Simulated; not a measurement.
# Cr5B3: one candidate structure, part 2 of 2

Aim: relax Cr5B3 from this start, structure reported for this formula (I4/mcm, No. 140), and see where it ends.

DFT PBE, scalar-relativistic, plane waves, PAW. The steps go on from the part before.

## (4) Full relaxation

File input.yaml:

```yaml
crystal:
  lattice:
    - [-2.719657485, 2.719657485, 4.9695517027]
    - [2.719657485, -2.719657485, 4.9695517027]
    - [2.719657485, 2.719657485, -4.9695517027]
  atoms:
    - { symbol: Cr, position: [0.8178502543, 0.3178502543, 0.8438425597] }
    - { symbol: Cr, position: [0.3178502543, 0.4740076946, 0.5] }
    - { symbol: Cr, position: [0.4740076946, 0.9740076946, 0.1561574403] }
    - { symbol: Cr, position: [0.9740076946, 0.8178502543, 0.5] }
    - { symbol: Cr, position: [0.6821497457, 0.5259923054, 0.5] }
    - { symbol: Cr, position: [0.1821497457, 0.6821497457, 0.1561574403] }
    - { symbol: Cr, position: [0.0259923054, 0.1821497457, 0.5] }
    - { symbol: Cr, position: [0.5259923054, 0.0259923054, 0.8438425597] }
    - { symbol: Cr, position: [0.0, 0.0, 0.0] }
    - { symbol: Cr, position: [0.5, 0.5, 0.0] }
    - { symbol: B, position: [0.25, 0.25, 0.0] }
    - { symbol: B, position: [0.75, 0.75, 0.0] }
    - { symbol: B, position: [0.1176591867, 0.6176591867, 0.7353183734] }
    - { symbol: B, position: [0.6176591867, 0.8823408133, 0.5] }
    - { symbol: B, position: [0.8823408133, 0.3823408133, 0.2646816266] }
    - { symbol: B, position: [0.3823408133, 0.1176591867, 0.5] }
basis:
  ecutwfc: 420
kpoints:
  mp_grid: { grid: [10, 10, 10] }
hamiltonian:
  xc: pbe
scf:
  occupations: { method: gaussian, width: 0.1 }
output:
  forces: true
  stress: true
  eigenvalues: true
relax:
  adjacent_minimum: "off"
  f_tol: 0.01
  max_steps: 80
  cell: { stress_tol: 0.05 }
```

The run is started by

```
$ dft run input.yaml --threads 4 --pin off --max-ram 10240MiB --backend cpu --events-out ev --progress --plain --runs-dir out
```

The program printed:

```text
Warning: RAYON_NUM_THREADS=4 ignored (pool sized by the plan → 4); use --threads N
Engine: dft, x86_64-unknown-linux-gnu
Pseudopotentials: kind: paw
Pseudopotential: Cr, paw, valence charge 14, recommended cutoff 420 eV (normal), Cr.paw
Pseudopotential: B, paw, valence charge 3, recommended cutoff 420 eV (normal), B.paw
Functional definition: PBE
  parameter kappa = 0.804
  parameter beta = 0.06672455060314922
  exchange = pbe_x(kappa = kappa, mu = beta*pi^2/3)
  correlation = pbe_c(beta = beta)
Crystal: 16 atoms, lattice volume = 147.030 Å³
Basis set: ecut = 420 eV, 2873 PW (Γ), exchange–correlation on 90×90×90 points (8 copies of the dense FFT grid, shifted against one another)
Bands: 95, of which v1, the nominal top of the filled ones, is band 79 counted from 1 (78 counted from 0)
Symmetry: 16 space group operations
Space group: I4/mcm (ITA 140), of the structure as read, at distance tolerance 5.3e-5 Å
k-points: 102 of 1000
Non-local potential: Cr, projectors of the file, l = 0: 3, l = 1: 2, l = 2: 3, l = 3: 1
Non-local potential: B, projectors of the file, l = 0: 2, l = 1: 2, l = 2: 1
PAW form: soft (Blöchl's): semilocal exchange-correlation on the pseudo side does not see the compensation charge
PAW one-centre angular grid: Cr, 590 points (default); XC on 64 Gauss nodes
PAW one-centre angular grid: B, 110 points (default); XC on 64 Gauss nodes
Initial density: superposition of atomic densities (neutral atoms: chi_scale 0, normalization atom), corrected by the library's trained network
Initial wavefunctions: pseudopotential atomic-orbital guess
Functional: x = pbe(κ = 0.804, μ = 0.2195149727645171), c = pbe(β = 0.06672455060314922)
SCF iter   1: F=—  HF=-34719.805128 eV  |F-HF|=—  |Δ(HF+E_count)|=         —  Δρ=1.46e-2  dr2=4.16e-1  ethr=1.77e-3  ⟨swp⟩=5.4  Hψ=32466  notcnv=0
preconditioner: auto → Kerker (q_TF=auto, 2.761 Å⁻¹)  [metal: Δε(μ)=0.006 eV  Ē_g=4.601 eV  σ=0.100 eV  W_gap=0.03  n_scr=60 (ndim 8)  ℏωp=27.0 eV  f_vac=0.000  D(μ)=12.94/eV (n_scr^D=154)]
SCF iter   2: F=—  HF=-34719.786462 eV  |F-HF|=—  |Δ(HF+E_count)|=   1.87e-2  Δρ=4.74e-3  dr2=4.51e-2  ethr=2.63e-4  ⟨swp⟩=1.6  Hψ=11457  notcnv=0  defer=22
SCF iter   3: F=—  HF=-34719.784397 eV  |F-HF|=—  |Δ(HF+E_count)|=   2.06e-3  Δρ=1.07e-3  dr2=1.78e-3  ethr=2.85e-5  ⟨swp⟩=2.0  Hψ=10148  notcnv=0  defer=22
SCF iter   4: F=—  HF=-34719.784306 eV  |F-HF|=—  |Δ(HF+E_count)|=   9.13e-5  Δρ=4.57e-4  dr2=2.60e-4  ethr=1.13e-6  ⟨swp⟩=2.0  Hψ=13078  notcnv=0  defer=22
SCF iter   5: F=—  HF=-34719.784259 eV  |F-HF|=—  |Δ(HF+E_count)|=   4.72e-5  Δρ=1.61e-4  dr2=5.53e-5  ethr=1.65e-7  ⟨swp⟩=2.0  Hψ=13012  notcnv=0  defer=22
SCF iter   6: F=—  HF=-34719.784477 eV  |F-HF|=—  |Δ(HF+E_count)|=   2.18e-4  Δρ=3.87e-5  dr2=2.25e-6  ethr=3.50e-8  ⟨swp⟩=2.0  Hψ=11112  notcnv=0  defer=21
SCF iter   7: F=—  HF=-34719.784477 eV  |F-HF|=—  |Δ(HF+E_count)|=   2.03e-7  Δρ=1.25e-5  dr2=2.13e-7  ethr=1.43e-9  ⟨swp⟩=2.0  Hψ=11414  notcnv=0  defer=21
SCF iter   8: F=-34719.784477 eV  HF=-34719.784477 eV  |F-HF|=2.23e-8  |Δ(HF+E_count)|=   5.57e-8  Δρ=3.63e-6  dr2=2.91e-8  ethr=6.33e-11  ⟨swp⟩=8.8  Hψ=32172  notcnv=0
SCF 1 converged in 8 iterations: F = -34719.784477 eV  dr2 = 2.91e-8
relax step   1: F+E_penalty+E_count = -34719.78447668 eV  Δ(F+E_penalty+E_count) = +0.000e0 eV  max|allowed force component| = 4.923e-2 eV/Å  Δτ_max = 0.0000 Å  P = -0.249 GPa  Ω = 147.030 Å³  (8 SCF iters, dr2 threshold 1.00e-7 eV, accepted)
[... 13 lines left out ...]
relax step   2: F+E_penalty+E_count = -34719.78615206 eV  Δ(F+E_penalty+E_count) = -1.675e-3 eV  max|allowed force component| = 2.865e-2 eV/Å  Δτ_max = 0.0026 Å  P = -0.030 GPa  Ω = 146.901 Å³  energy of the carried Pulay correction = +1.307e-4 eV  (6 SCF iters, dr2 threshold 5.56e-7 eV, accepted)
[... 12 lines left out ...]
relax step   3: F+E_penalty+E_count = -34719.78671873 eV  Δ(F+E_penalty+E_count) = -5.667e-4 eV  max|allowed force component| = 2.123e-3 eV/Å  Δτ_max = 0.0031 Å  P = -0.021 GPa  Ω = 146.878 Å³  energy of the carried Pulay correction = +1.546e-4 eV  (7 SCF iters, dr2 threshold 5.13e-8 eV, accepted)
[... 16 lines left out ...]
relax step   4: F+E_penalty+E_count = -34719.78658711 eV  Δ(F+E_penalty+E_count) = +1.316e-4 eV  max|allowed force component| = 2.145e-3 eV/Å  Δτ_max = 0.0000 Å  P = -0.022 GPa  Ω = 146.878 Å³  stress off target by 4.63e-2 GPa  SCF on the basis re-selected at this cell (its energy is not comparable with the rows above)  (8 SCF iters)
basis re-selected at this cell: Δ(F+E_penalty+E_count) = +1.316e-4 eV, ΔP = -0.001 GPa vs the last step (what re-selecting the basis moved, of the pressure what is left beyond the Pulay correction that the steps carried, after the strain that the cell walked since its last selection, with what the two solves' SCF thresholds leave and, on support functions, any second-order correction that the steps lacked; it is no measure of the basis error at this ecutwfc). This SCF's stress stands 4.63e-2 GPa from its target on what of the cell is left free (relax.cell.stress_tol is 5.00e-2 GPa) and its largest allowed force component is 2.14e-3 eV/Å (relax.f_tol is 1.00e-2 eV/Å): within both
SCF converged after 8 iterations
Free energy (F): -34719.786587 eV
Harris-Foulkes:  -34719.786587 eV  (|F-HF|=7.28e-12)
Internal energy: -34719.722601 eV  (E = F + TS)
E sigma→0 (E₀):  -34719.754594 eV
Entropy (-TS):   -0.063986 eV (-3.999 meV/atom)
Fermi energy:    18.501873 eV
--- Per-component energies (eV) ---
  E_band       = -1406.003842
  E_kinetic    = 3736.887726
  E_local      = -12842.174818  (includes V_loc(G=0)·N_el)
  E_nonlocal   = 847.617159
  E_hartree    = 5641.243331
  E_xc         = -1603.327399
  E_vxc        = -2029.472251  (∫ρ·V_xc dr)
  E_paw        = -12416.167941  (= ΣΔE_a)
  E_vpaw       = -2401.351971  (= ΣTr[D̂ρ^β])
  E_aug_tail   = 0.003619  (compensation charges beyond the density's cutoff)
  E_ewald      = -18083.804277
  E_smearing   = -0.063986  (= −TS)
  E_closure    = -0.000000  (closes the sum)
  Σ components = -34719.786587   (vs F -34719.786587, Δ=0.00e0)
--- Forces (eV/Å), atoms counted from 1 ---
  atom   1  Cr    -0.00047412    -0.00047412    -0.00199472
  atom   2  Cr     0.00047412    -0.00047412    -0.00199472
  atom   3  Cr     0.00047412     0.00047412    -0.00199472
  atom   4  Cr    -0.00047412     0.00047412    -0.00199472
  atom   5  Cr    -0.00047412     0.00047412     0.00199472
  atom   6  Cr     0.00047412     0.00047412     0.00199472
  atom   7  Cr     0.00047412    -0.00047412     0.00199472
  atom   8  Cr    -0.00047412    -0.00047412     0.00199472
  atom   9  Cr     0.00000000     0.00000000     0.00000000
  atom  10  Cr     0.00000000     0.00000000    -0.00000000
  atom  11  B     -0.00000000    -0.00000000     0.00000000
  atom  12  B     -0.00000000     0.00000000     0.00000000
  atom  13  B      0.00214495     0.00214495     0.00000000
  atom  14  B     -0.00214495     0.00214495     0.00000000
  atom  15  B     -0.00214495    -0.00214495     0.00000000
  atom  16  B      0.00214495    -0.00214495     0.00000000
  max |Σ_I F_I| component: 2.21e-17 eV/Å
--- Stress (GPa, compression-positive) ---
       -0.009759       0.000000       0.000000
        0.000000      -0.009759       0.000000
        0.000000       0.000000      -0.046288
  P = ⅓ Tr σ = -0.0219 GPa (-0.219 kbar)
--- Band table (eV; the first three rows and the last of 102) ---
  k-point 0: bands = ["-53.5194", "-53.4091", "-53.4080", "-53.4080", "-53.3930", "-53.3755", "-53.3633", "-53.3549", "-53.3549", "-53.3372", "-25.1460", "-25.0993", "-25.0993", "-25.0795", "-25.0623", "-24.9690", "-24.9690", "-24.9508", "-24.9444", "-24.9444", "-24.9214", "-24.8044", "-24.7973", "-24.7511", "-24.7463", "-24.7463", "-24.6936", "-24.6831", "-24.6654", "-24.6271", "-24.6271", "-24.5991", "-24.5991", "-24.5924", "-24.5396", "-24.5396", "-24.5341", "-24.4776", "-24.4728", "-24.4728", "6.6574", "8.5680", "10.2359", "10.9923", "11.5877", "11.5877", "12.2551", "12.9033", "13.2148", "13.2366", "13.2366", "13.7253", "14.4510", "14.4510", "14.7568", "14.8765", "15.0316", "15.0316", "15.2672", "15.2672", "15.3213", "15.3807", "15.5709", "15.6335", "15.9307", "15.9307", "16.1249", "16.4820", "16.5454", "16.5454", "16.9753", "17.1547", "17.1653", "17.2659", "17.2796", "17.4108", "17.4108", "18.4701", "18.4701", "18.9089", "18.9602", "18.9602", "19.0448", "19.0448", "19.0674", "19.1201", "19.2008", "19.2638", "19.2728", "19.4607", "19.4607", "19.6515", "19.7950", "20.0128", "20.0128"]
[... 3 lines left out ...]
--- Relaxed structure (3 steps of the walk, 3 accepted, 1 SCFs on fresh bases) ---
  F+E_penalty+E_count = -34719.78658711 eV   max|allowed force component| = 2.145e-3 eV/Å   (the final SCF, on the basis selected at the relaxed cell)
  cell:  # Å, volume = 146.8776 Å³
    - [-2.7168314396407083, 2.7168314396407083, 4.9747371584715685]
    - [2.7168314396407083, -2.7168314396407083, 4.9747371584715685]
    - [2.7168314396407083, 2.7168314396407083, -4.9747371584715685]
  atoms:
    - { symbol: Cr, position: [0.8172330433556859, 0.3172330433556857, 0.8423951434580137] }
    - { symbol: Cr, position: [0.3172330433556857, 0.4748378998976721, 0.5] }
    - { symbol: Cr, position: [0.474837899897672, 0.9748378998976721, 0.15760485654198636] }
    - { symbol: Cr, position: [0.9748378998976722, 0.817233043355686, 0.5] }
    - { symbol: Cr, position: [0.6827669566443143, 0.5251621001023279, 0.5] }
    - { symbol: Cr, position: [0.18276695664431425, 0.6827669566443143, 0.15760485654198636] }
    - { symbol: Cr, position: [0.025162100102327972, 0.18276695664431433, 0.5] }
    - { symbol: Cr, position: [0.5251621001023281, 0.025162100102327944, 0.8423951434580138] }
    - { symbol: Cr, position: [-1.2117046555055082e-20, 2.525676034199841e-20, 1.245793563235117e-20] }
    - { symbol: Cr, position: [0.5000000000000001, 0.5000000000000001, 1.2457935632351194e-20] }
    - { symbol: B, position: [0.25000000000000006, 0.25000000000000006, 1.2457935632351092e-20] }
    - { symbol: B, position: [0.75, 0.75, 1.2457935632351096e-20] }
    - { symbol: B, position: [0.11788932832336751, 0.6178893283233675, 0.735778656646735] }
    - { symbol: B, position: [0.6178893283233676, 0.8821106716766327, 0.5000000000000001] }
    - { symbol: B, position: [0.8821106716766327, 0.3821106716766326, 0.26422134335326514] }
    - { symbol: B, position: [0.3821106716766327, 0.11788932832336754, 0.5000000000000001] }
```

Wall time 3 min (4 threads of Intel Xeon Platinum 8259CL at 2.50GHz (Skylake/Cascade Lake), shared host); peak memory 1.5 GiB.

Step by step:

```csv
step,energy from step 1 (eV/cell),largest force component (eV/Å),pressure (GPa),volume (Å³)
1,0.0000,0.0492,-0.25,147.03
2,-0.0017,0.0286,-0.03,146.90
3,-0.0022,0.0021,-0.02,146.88
4,-0.0021,0.0021,-0.02,146.88
```

Step 1 is the start. Step 4 repeats the geometry before it on a plane-wave basis chosen anew for that cell, so its energy need not be comparable with the rows above.

Lengths and angles in the start's conventional setting:

|  | before | after | change |
| --- | --- | --- | --- |
| a (Å) | 5.439 | 5.434 | -0.1 % |
| b (Å) | 5.439 | 5.434 | -0.1 % |
| c (Å) | 9.939 | 9.949 | +0.1 % |
| volume (Å³/atom) | 9.19 | 9.18 | -0.1 % |
| shortest distance (Å) | 1.810 | 1.812 | +0.1 % |
| space group (0.01 Å) | I4/mcm | I4/mcm | same |

Forces and stress were held to the start's 16 operations: a distortion of lower symmetry was not tested.

## (5) Results

What follows sums up all 2 parts. Changes of volume or cell count from the first structure of part 1.

Formation energies count from the elements, computed with the same settings in runs not shown here.

| quantity | value |
| --- | --- |
| cell (conventional) | a = 5.434 Å, b = 5.434 Å, c = 9.949 Å, α = 90.00°, β = 90.00°, γ = 90.00° |
| space group | I4/mcm (No. 140) |
| volume | 9.18 Å³/atom |
| gap on the mesh | none (metal) |
| formation energy from the elements | -0.423 eV/atom |

In words: The space group stayed I4/mcm, and from the first guess the volume went from 9.91 to 9.18 Å³/atom. With -0.42 eV/atom it lies under the elements, which doesn't yet make it stable against other compounds of them. A spin-polarised run here lost its starting moments, which speaks against magnetism, though one start doesn't rule it out.
